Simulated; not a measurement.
# The series with 5 electrons, Hf⁶⁷⁺ to Bh¹⁰²⁺

Aim: how levels and radii change as the nucleus grows at a fixed number of electrons, each ion in its NIST ground configuration.

Program: a radial shooting solver on a logarithmic mesh, Libxc functionals. Level of theory: Dirac Kohn-Sham, PBE, spin-unpolarised, spherical densities, finite nucleus; open shells fill j = l - 1/2 first. These are calculated values, not measurements, unless marked.

### 1 The system

- electrons: 5
- ions: Hf⁶⁷⁺, Ir⁷²⁺, Pb⁷⁷⁺, Fr⁸²⁺, U⁸⁷⁺, Bk⁹²⁺, No⁹⁷⁺, Bh¹⁰²⁺
- configuration: NIST ground configuration of each

In the logs a row gives level, spin channel, occupation and eigenvalue; Etot, Ekin, Encl (electron-nucleus), Eh (Hartree) and Exc are energies, all in hartree; err is the last residual, it the number of iterations.

### 2 Hf⁶⁷⁺, [He] 2s2 2p1

Settings of this run:

```text
Z 72
configuration [He] 2s2 2p1 3s0 3p0 3d0
relativity Dirac
functional pbe,pbe
spin unpolarised
j_filling energy
nucleus finite rms 5.347 fm
c 137.035999084
```

Output:

```text
1s1/2   1   2.0000       -2678.82110337
2s1/2   1   2.0000        -652.95101003
2p1/2   1   1.0000        -644.00625391
2p3/2   1   0.0000        -595.27848294
3s1/2   1   0.0000        -278.85914515
3p1/2   1   0.0000        -275.99290595
3p3/2   1   0.0000        -261.84478672
3d3/2   1   0.0000        -259.32222419
3d5/2   1   0.0000        -255.52248925
Etot -7551.02840492921
Ekin 8934.826646137695
Encl -16673.549025475284
Eh 264.72817830840177
Exc -77.03420390002366
err 1.1383196130036686e-08
it 12
```

The top filled level is 2p1/2, -17524.3 eV.

From the orbitals of this run (lengths in bohr):

| level | occupation | energy (eV) | <r> | outermost maximum (interpolated) | 90 % within | nodes |
| --- | --- | --- | --- | --- | --- | --- |
| 2s1/2 | 2 | -17767.7 | 0.07664 | 0.0666 | 0.119 | 1 |
| 2p1/2 | 1 | -17524.3 | 0.06301 | 0.0493 | 0.104 | 0 |
| 2p3/2 | 0 | -16198.4 | 0.07007 | 0.0555 | 0.113 | 0 |
| 3s1/2 | 0 | -7588.1 | 0.1795 | 0.173 | 0.261 | 2 |
| 3p1/2 | 0 | -7510.1 | 0.1666 | 0.159 | 0.248 | 1 |
| 3p3/2 | 0 | -7125.2 | 0.1767 | 0.170 | 0.262 | 1 |
| 3d3/2 | 0 | -7056.5 | 0.1487 | 0.127 | 0.226 | 0 |
| 3d5/2 | 0 | -6953.1 | 0.1521 | 0.130 | 0.230 | 0 |

Radial density 4πr²ρ:

| r (bohr) | 4πr²ρ (e/bohr) |
| --- | --- |
| 0.000772 | 4.491 |
| 0.00106 | 7.436 |
| 0.00146 | 12.11 |
| 0.00202 | 19.27 |
| 0.00277 | 29.76 |
| 0.00382 | 44.05 |
| 0.00526 | 61.53 |
| 0.00725 | 79.33 |
| 0.00998 | 91.62 |
| 0.0137 | 91.09 |
| 0.0189 | 74.73 |
| 0.0261 | 51.09 |
| 0.0359 | 37.46 |
| 0.0494 | 39.90 |
| 0.0681 | 40.53 |
| 0.0938 | 24.90 |
| 0.129 | 7.260 |
| 0.178 | 0.7819 |
| 0.245 | 0.02193 |

### 3 Ir⁷²⁺, [He] 2s2 2p1

Settings of this run:

```text
Z 77
configuration [He] 2s2 2p1 3s0 3p0 3d0
relativity Dirac
functional pbe,pbe
spin unpolarised
j_filling energy
nucleus finite rms 5.4032 fm
c 137.035999084
```

Output:

```text
1s1/2   1   2.0000       -3110.88320972
2s1/2   1   2.0000        -762.91192182
2p1/2   1   1.0000        -752.97750262
2p3/2   1   0.0000        -686.82518734
3s1/2   1   0.0000        -325.17712357
3p1/2   1   0.0000        -322.00748287
3p3/2   1   0.0000        -302.75394067
3d3/2   1   0.0000        -300.03165474
3d5/2   1   0.0000        -294.96668349
Etot -8767.101076012812
Ekin 10678.49782537682
Encl -19650.89751376496
Eh 289.8025129262626
Exc -84.50390055093249
err 1.1360294201549893e-08
it 12
```

2p1/2 is the highest filled level (-20490 eV).

### 4 Pb⁷⁷⁺, [He] 2s2 2p1

Settings of this run:

```text
Z 82
configuration [He] 2s2 2p1 3s0 3p0 3d0
relativity Dirac
functional pbe,pbe
spin unpolarised
j_filling energy
nucleus finite rms 5.5012 fm
c 137.035999084
```

Output:

```text
1s1/2   1   2.0000       -3585.97719408
2s1/2   1   2.0000        -884.80167632
2p1/2   1   1.0000        -873.81022157
2p3/2   1   0.0000        -785.27806627
3s1/2   1   0.0000        -376.17014907
3p1/2   1   0.0000        -372.68068533
3p3/2   1   0.0000        -346.85801403
3d3/2   1   0.0000        -343.93485107
3d5/2   1   0.0000        -337.30364973
Etot -10106.623370443227
Ekin 12716.56703647558
Encl -23047.304724016238
Eh 316.69838012410503
Exc -92.58406302667528
err 1.1374738887816563e-08
it 12
```

The top filled level is 2p1/2, -23778 eV.

### 5 Fr⁸²⁺, [He] 2s2 2p1

Settings of this run:

```text
Z 87
configuration [He] 2s2 2p1 3s0 3p0 3d0
relativity Dirac
functional pbe,pbe
spin unpolarised
j_filling energy
nucleus finite rms 5.6951 fm
c 137.035999084
```

Output:

```text
1s1/2   1   2.0000       -4108.03277474
2s1/2   1   2.0000       -1019.92058587
2p1/2   1   1.0000       -1007.83574763
2p3/2   1   0.0000        -890.73893972
3s1/2   1   0.0000        -432.25729942
3p1/2   1   0.0000        -428.44169659
3p3/2   1   0.0000        -394.22206512
3d3/2   1   0.0000        -391.09763754
3d5/2   1   0.0000        -382.55104302
Etot -11581.722063026693
Ekin 15112.89933775926
Encl -26938.998764578777
Eh 345.78430498772343
Exc -101.40694119489811
err 1.0309597895888477e-08
it 12
```

The top filled level is 2p1/2, -27425 eV.

### 6 U⁸⁷⁺, [He] 2s2 2p1

Settings of this run:

```text
Z 92
configuration [He] 2s2 2p1 3s0 3p0 3d0
relativity Dirac
functional pbe,pbe
spin unpolarised
j_filling energy
nucleus finite rms 5.8571 fm
c 137.035999084
```

Output:

```text
1s1/2   1   2.0000       -4682.02670120
2s1/2   1   2.0000       -1169.90860633
2p1/2   1   1.0000       -1156.73262362
2p3/2   1   0.0000       -1003.31738459
3s1/2   1   0.0000        -493.96003390
3p1/2   1   0.0000        -489.82462618
3p3/2   1   0.0000        -444.91679231
3d3/2   1   0.0000        -441.59189389
3d5/2   1   0.0000        -430.72763348
Etot -13207.74871909658
Ekin 17954.76637241395
Encl -31428.909350624068
Eh 377.5441827974407
Exc -111.14992368390304
err 8.962365089967803e-09
it 12
```

2p1/2 is the highest filled level (-31476 eV).

### 7 Bk⁹²⁺, [He] 2s2 2p1

Settings of this run:

```text
Z 97
configuration [He] 2s2 2p1 3s0 3p0 3d0
relativity Dirac
functional pbe,pbe
spin unpolarised
j_filling energy
nucleus finite rms 5.8153 fm
c 137.035999084
```

Output:

```text
1s1/2   1   2.0000       -5314.55048111
2s1/2   1   2.0000       -1336.90826999
2p1/2   1   1.0000       -1322.66266909
2p3/2   1   0.0000       -1123.12981649
3s1/2   1   0.0000        -561.94903757
3p1/2   1   0.0000        -557.50772455
3p3/2   1   0.0000        -499.01845115
3d3/2   1   0.0000        -495.49569744
3d5/2   1   0.0000        -481.85307481
Etot -15004.935838775544
Ekin 21368.34168283639
Encl -36663.85650717573
Eh 412.64284220247373
Exc -122.06385663867457
err 9.210693957345355e-09
it 12
```

2p1/2 is the highest filled level (-35991 eV).

### 8 No⁹⁷⁺, [He] 2s2 2p1

Settings of this run:

```text
Z 102
configuration [He] 2s2 2p1 3s0 3p0 3d0
relativity Dirac
functional pbe,pbe
spin unpolarised
j_filling energy
nucleus finite rms 5.8989 fm
c 137.035999084
```

Output:

```text
1s1/2   1   2.0000       -6012.68916143
2s1/2   1   2.0000       -1523.42746180
2p1/2   1   1.0000       -1508.43924658
2p3/2   1   0.0000       -1250.30521532
3s1/2   1   0.0000        -637.00184540
3p1/2   1   0.0000        -632.35797505
3p3/2   1   0.0000        -556.61084145
3d3/2   1   0.0000        -552.89504880
3d5/2   1   0.0000        -535.94903133
Etot -16995.99467207343
Ekin 25503.158048547055
Encl -42816.578804230565
Eh 451.86524641388905
Exc -134.43916280381023
err 8.679467081423196e-09
it 12
```

2p1/2 is the highest filled level (-41047 eV).

### 9 Bh¹⁰²⁺, [He] 2s2 2p1

Settings of this run:

```text
Z 107
configuration [He] 2s2 2p1 3s0 3p0 3d0
relativity Dirac
functional pbe,pbe
spin unpolarised
j_filling energy
nucleus finite rms 5.9733 fm
c 137.035999084
```

Output:

```text
1s1/2   1   2.0000       -6786.47966634
2s1/2   1   2.0000       -1732.89276302
2p1/2   1   1.0000       -1717.86003722
2p3/2   1   0.0000       -1384.97770933
3s1/2   1   0.0000        -720.16082048
3p1/2   1   0.0000        -715.52425361
3p3/2   1   0.0000        -617.78322542
3d3/2   1   0.0000        -613.88262969
3d5/2   1   0.0000        -593.03761076
Etot -19212.69399564762
Ekin 30588.028906983935
Encl -50148.37152540285
Eh 496.36533340330413
Exc -148.71671063200935
err 8.668027251874507e-09
it 12
```

The top filled level is 2p1/2, -46745 eV.

### 10 Summary of results

| ion | E (hartree) | ε(3s1/2, empty) (eV) | ε(3p1/2, empty) (eV) | ε(3p3/2, empty) (eV) | ε(3d3/2, empty) (eV) | ε(3d5/2, empty) (eV) | <r>(3d5/2) (bohr) |
| --- | --- | --- | --- | --- | --- | --- | --- |
| Hf⁶⁷⁺ | -7551.0284 | -7588.1 | -7510.1 | -7125.2 | -7056.5 | -6953.1 | 0.1521 |
| Ir⁷²⁺ | -8767.1011 | -8848.5 | -8762.3 | -8238.4 | -8164.3 | -8026.5 | 0.1415 |
| Pb⁷⁷⁺ | -10106.6234 | -10236.1 | -10141.2 | -9438.5 | -9358.9 | -9178.5 | 0.1322 |
| Fr⁸²⁺ | -11581.7221 | -11762.3 | -11658.5 | -10727.3 | -10642.3 | -10409.7 | 0.1240 |
| U⁸⁷⁺ | -13207.7487 | -13441.3 | -13328.8 | -12106.8 | -12016.3 | -11720.7 | 0.1168 |
| Bk⁹²⁺ | -15004.9358 | -15291.4 | -15170.6 | -13579.0 | -13483.1 | -13111.9 | 0.1103 |
| No⁹⁷⁺ | -16995.9947 | -17333.7 | -17207.3 | -15146.2 | -15045.0 | -14583.9 | 0.1044 |
| Bh¹⁰²⁺ | -19212.6940 | -19596.6 | -19470.4 | -16810.7 | -16704.6 | -16137.4 | 0.09912 |

What this shows: Between Hf⁶⁷⁺ and Bh¹⁰²⁺, 3d5/2 binds 2.32 times more strongly and its mean radius falls by a factor 1.53. The order of these tabulated levels, which need not hold every outer shell, does not change along the series.

Cost: 8 timed runs behind this needed 0.04 s of wall time each, on one thread (processor not recorded).
